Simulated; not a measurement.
# H4HfO2S2: a spread of methods and bases

How do the results and run time of H4HfO2S2 respond when the settings are drawn wide?

Method: the settings change from run to run; program: unnamed code, Gaussian basis.

**1. The molecule**

The structure was relaxed beforehand with PBE0-D4 in a triple-zeta def2 set. Hf takes a core potential in def2 sets; no spin-orbit term is included.

SMILES `[OH][Hf]([OH])([SH])[SH]`, 9 atoms, charge 0, spin multiplicity 1.

Atoms are counted from 1 here; the program's logs count them from 0.

Bond lengths: O1–Hf2 1.904 Å, O1–H6 0.952 Å, Hf2–O3 1.904 Å, Hf2–S4 2.459 Å, Hf2–S5 2.459 Å, O3–H7 0.952 Å, S4–H8 1.347 Å, S5–H9 1.347 Å. Angles: Hf2–O1–H6 167.8°, O1–Hf2–O3 116.1°, O1–Hf2–S4 104.0°, O1–Hf2–S5 111.4°, O3–Hf2–S4 111.4°, O3–Hf2–S5 104.0°, S4–Hf2–S5 110.0°, Hf2–O3–H7 167.8°, Hf2–S4–H8 91.9°, Hf2–S5–H9 91.9°.

Geometry (Å):

```
O    -0.95622    0.78143   -1.56449
Hf    0.06628    0.03903   -0.14062
O     1.92154   -0.21249   -0.48503
S    -1.05300   -2.09578    0.34674
S     0.01994    1.48724    1.84648
H    -1.29474    1.24795   -2.32206
H     2.78778   -0.36854   -0.84756
H    -0.16500   -2.39105    1.31522
H    -1.32655    1.51221    1.85131
```

**2. PBEsol/def2-TZVP**

Set apart from the defaults: multiplicity 3, D4 dispersion, the search for lower states set to full.

in.yaml reads:

```yaml
crystal:
  periodic: [false, false, false]
  atoms:
    - {symbol: O, position_ang: [-0.956216, 0.781429, -1.564490]}
    - {symbol: Hf, position_ang: [0.066281, 0.039030, -0.140622]}
    - {symbol: O, position_ang: [1.921539, -0.212489, -0.485029]}
    - {symbol: S, position_ang: [-1.053002, -2.095784, 0.346743]}
    - {symbol: S, position_ang: [0.019938, 1.487240, 1.846485]}
    - {symbol: H, position_ang: [-1.294743, 1.247955, -2.322056]}
    - {symbol: H, position_ang: [2.787779, -0.368537, -0.847558]}
    - {symbol: H, position_ang: [-0.165002, -2.391045, 1.315220]}
    - {symbol: H, position_ang: [-1.326555, 1.512212, 1.851307]}
basis:
  gaussian: {orbitals: def2-TZVP}
magnetization: {spin_polarized: true, initial_magnetization: 2}
hamiltonian: {xc: {name: PBEsol}, dispersion: d4}
scf: {lower_state_search: full}
```

Started as:

```console
> dft run in.yaml --threads 4 --pin off --events-out ev --progress --plain --max-ram 10444MiB
```

What it wrote:

```text
Functional definition: PBEsol
  name "PBEsol"
  cite "Perdew et al., Phys. Rev. Lett. 100, 136406 (2008) doi:10.1103/PhysRevLett.100.136406"
  cite "Perdew, Burke & Ernzerhof, Phys. Rev. Lett. 77, 3865 (1996) doi:10.1103/PhysRevLett.77.3865"
  parent pbesol
  exchange = pbesol_x
  correlation = pbesol_c
1345 factors; their error is unknown
mean field evaluation 1: about -27061.7576 eV, gradient 6.7e1 eV
mean field evaluation 2: about -26864.0574 eV, gradient 1.9e2 eV
mean field evaluation 4: about -27071.3928 eV, gradient 3.4e1 eV
mean field evaluation 8: about -27077.3966 eV, gradient 4.3e0 eV
mean field evaluation 16: about -27077.5185 eV, gradient 4.3e-2 eV
mean field evaluation 32: about -27077.5185 eV, gradient 6.0e-5 eV
mean field evaluation 64: about -27077.4590 eV, gradient 7.6e-1 eV
mean field evaluation 96: about -27077.0895 eV, gradient 5.3e-2 eV
mean field evaluation 128: about -27077.5127 eV, gradient 4.6e-1 eV
mean field evaluation 160: about -27074.2701 eV, gradient 4.3e0 eV
mean field evaluation 192: about -26974.0145 eV, gradient 3.9e2 eV
mean field evaluation 224: about -27077.5185 eV, gradient 2.2e-4 eV
mean field evaluation 256: about -27077.5185 eV, gradient 2.8e-3 eV
mean field evaluation 288: about -27077.5185 eV, gradient 2.3e-3 eV
mean field evaluation 320: about -27077.5343 eV, gradient 1.6e-2 eV
mean field -27077.51854306 eV, -995.0804526563 hartree, gradient 5.6e-6 eV, S^2 2.002914; 14 other end points of the search recorded, 0 dependent functions left out
reference -27077.51858886 eV, -995.0804543392 hartree; 33, 31 occupied and 167, 169 virtual orbitals, 1345 factors
Total energy: -27077.60213374 eV, -995.0835245570 hartree
```

It took 40 s on 4 threads of Arm Neoverse V1, shared host; peak memory 0.65 GiB.

⟨S²⟩ 2.003.

**3. PBE/def2-TZVPD**

Options: D4 dispersion.

in.yaml: that of step 2 with these lines changed.

```diff
@@ -13,5 +13,4 @@
 basis:
-  gaussian: {orbitals: def2-TZVP}
-magnetization: {spin_polarized: true, initial_magnetization: 2}
-hamiltonian: {xc: {name: PBEsol}, dispersion: d4}
-scf: {lower_state_search: full}
+  gaussian: {orbitals: def2-TZVPD}
+hamiltonian: {xc: {name: PBE}, dispersion: d4}
+output: {forces: true}
```

The command is unchanged.

What it wrote, shortened:

```text
Functional definition: PBE
  name "PBE"
  cite "Perdew, Burke & Ernzerhof, Phys. Rev. Lett. 77, 3865 (1996) doi:10.1103/PhysRevLett.77.3865"
  parent pbe
[...]
1525 factors; their error is unknown
[...]
mean field -27132.95197447 eV, -997.1175936863 hartree, gradient 5.5e-5 eV, S^2 0.000000; 0 other end points of the search recorded, 0 dependent functions left out
[...]
reference -27132.95205721 eV, -997.1175967270 hartree; 32, 32 occupied and 219, 219 virtual orbitals, 1525 factors
Total energy: -27133.17125084 eV, -997.1256519445 hartree
Atom 0 at    -0.956216     0.781429    -1.564490 Å, force    -0.026649    -0.144808     0.176078 eV/Å
Atom 1 at     0.066281     0.039030    -0.140622 Å, force    -0.102680    -0.058791     0.215818 eV/Å
Atom 2 at     1.921539    -0.212489    -0.485029 Å, force    -0.138159     0.046883     0.175856 eV/Å
Atom 3 at    -1.053002    -2.095784     0.346743 Å, force    -0.244951    -0.060779    -0.169878 eV/Å
Atom 4 at     0.019938     1.487240     1.846485 Å, force     0.272175     0.076334     0.111425 eV/Å
Atom 5 at    -1.294743     1.247955    -2.322056 Å, force    -0.203629     0.291896    -0.472985 eV/Å
Atom 6 at     2.787779    -0.368537    -0.847558 Å, force     0.535984    -0.096373    -0.232217 eV/Å
Atom 7 at    -0.165002    -2.391045     1.315220 Å, force     0.176622    -0.063130     0.192895 eV/Å
Atom 8 at    -1.326555     1.512212     1.851307 Å, force    -0.268714     0.008768     0.003008 eV/Å
Dipole moment:     0.262160     0.154150    -0.556333 e Å
```

Wall time 4.3 s (4 threads of Arm Neoverse V1, shared host).

Largest force 0.592 eV/Å, dipole 3.05 D.

**4. wB97X/def2-mTZVP**

Set apart from the defaults: coordinates scaled by 0.92.

in.yaml reads:

```yaml
crystal:
  periodic: [false, false, false]
  atoms:
    - {symbol: O, position_ang: [-0.879719, 0.718915, -1.439331]}
    - {symbol: Hf, position_ang: [0.060979, 0.035907, -0.129372]}
    - {symbol: O, position_ang: [1.767816, -0.195490, -0.446226]}
    - {symbol: S, position_ang: [-0.968762, -1.928121, 0.319003]}
    - {symbol: S, position_ang: [0.018343, 1.368261, 1.698766]}
    - {symbol: H, position_ang: [-1.191164, 1.148119, -2.136292]}
    - {symbol: H, position_ang: [2.564757, -0.339054, -0.779753]}
    - {symbol: H, position_ang: [-0.151802, -2.199762, 1.210003]}
    - {symbol: H, position_ang: [-1.220430, 1.391235, 1.703203]}
basis:
  gaussian: {orbitals: def2-mTZVP}
hamiltonian: {xc: {name: wB97X}}
output: {forces: true}
```

Launched as before.

What it wrote, shortened:

```text
Functional definition: wB97X
  name "wB97X"
  cite "Chai & Head-Gordon, J. Chem. Phys. 128, 084106 (2008) doi:10.1063/1.2834918"
  cite "Becke, J. Chem. Phys. 107, 8554 (1997) doi:10.1063/1.475007"
[...]
  # The coefficients of nought are those of the uniform gas.
[...]
      + exact_x_lr(omega)
[...]
      + integral(e_c_pw_opposite_spin*poly(b97_u_opposite, 1, cos1, cos2, cos3, cos4))
1355 factors; integrals over basis functions are off by at most 7.0e-4 eV
400 factors; integrals over basis functions are off by at most 1.0e-5 eV
[...]
mean field -27140.97483822 eV, -997.4124284911 hartree, gradient 2.5e-5 eV, S^2 0.000000; 0 other end points of the search recorded, 0 dependent functions left out
[...]
reference -27140.97480335 eV, -997.4124272095 hartree; 32, 32 occupied and 108, 108 virtual orbitals, 1355 factors
Total energy: -27140.97480335 eV, -997.4124272095 hartree
Atom 0 at    -0.879719     0.718915    -1.439331 Å, force    -1.791976     0.112466    -0.988972 eV/Å
Atom 1 at     0.060979     0.035907    -0.129372 Å, force    -1.395530    -0.819589     2.959266 eV/Å
Atom 2 at     1.767816    -0.195490    -0.446226 Å, force     1.922080    -0.034770     0.715384 eV/Å
Atom 3 at    -0.968762    -1.928121     0.319003 Å, force    -4.389376    -2.752047    -1.977025 eV/Å
Atom 4 at     0.018343     1.368261     1.698766 Å, force     3.769681     2.386485     3.291365 eV/Å
Atom 5 at    -1.191164     1.148119    -2.136292 Å, force    -2.176376     2.924259    -4.782308 eV/Å
Atom 6 at     2.564757    -0.339054    -0.779753 Å, force     5.490270    -0.974450    -2.251277 eV/Å
Atom 7 at    -0.151802    -2.199762     1.210003 Å, force     2.532352    -1.010308     2.882676 eV/Å
Atom 8 at    -1.220430     1.391235     1.703203 Å, force    -3.961124     0.167953     0.150891 eV/Å
Dipole moment:     0.290344     0.170744    -0.616155 e Å
```

Run time: 7.5 s. Hardware: 4 threads of Arm Neoverse V1, shared host.

Largest force 6.013 eV/Å, dipole 3.37 D.

**5. wB97X/def2-SVPD**

Options: charge -1, multiplicity 2, restricted open-shell orbitals.

in.yaml reads:

```yaml
crystal:
  periodic: [false, false, false]
  atoms:
    - {symbol: O, position_ang: [-0.956216, 0.781429, -1.564490]}
    - {symbol: Hf, position_ang: [0.066281, 0.039030, -0.140622]}
    - {symbol: O, position_ang: [1.921539, -0.212489, -0.485029]}
    - {symbol: S, position_ang: [-1.053002, -2.095784, 0.346743]}
    - {symbol: S, position_ang: [0.019938, 1.487240, 1.846485]}
    - {symbol: H, position_ang: [-1.294743, 1.247955, -2.322056]}
    - {symbol: H, position_ang: [2.787779, -0.368537, -0.847558]}
    - {symbol: H, position_ang: [-0.165002, -2.391045, 1.315220]}
    - {symbol: H, position_ang: [-1.326555, 1.512212, 1.851307]}
basis:
  gaussian: {orbitals: def2-SVPD}
total_charge: -1
magnetization: {spin_polarized: false, initial_magnetization: 1}
hamiltonian: {xc: {name: wB97X}}
```

The command is unchanged.

What it wrote, shortened:

```text
Functional definition: wB97X
  name "wB97X"
  cite "Chai & Head-Gordon, J. Chem. Phys. 128, 084106 (2008) doi:10.1063/1.2834918"
  cite "Becke, J. Chem. Phys. 107, 8554 (1997) doi:10.1063/1.475007"
[...]
  # The coefficients of nought are those of the uniform gas.
[...]
      + exact_x_lr(omega)
[...]
      + integral(e_c_pw_opposite_spin*poly(b97_u_opposite, 1, cos1, cos2, cos3, cos4))
1489 factors; their error is unknown
530 factors; integrals over basis functions are off by at most 1.8e-5 eV
[...]
mean field -27132.27821683 eV, -997.0928335497 hartree, gradient 6.7e-6 eV, S^2 0.750000; 12 other end points of the search recorded, 0 dependent functions left out
reference -27132.27817097 eV, -997.0928318645 hartree; 33, 32 occupied and 134, 135 virtual orbitals, 1489 factors
Total energy: -27132.27817097 eV, -997.0928318645 hartree
```

It took 2 min on 4 threads of Arm Neoverse V1, shared host; peak memory 1.3 GiB.

(Continued in part 2 of 2.)
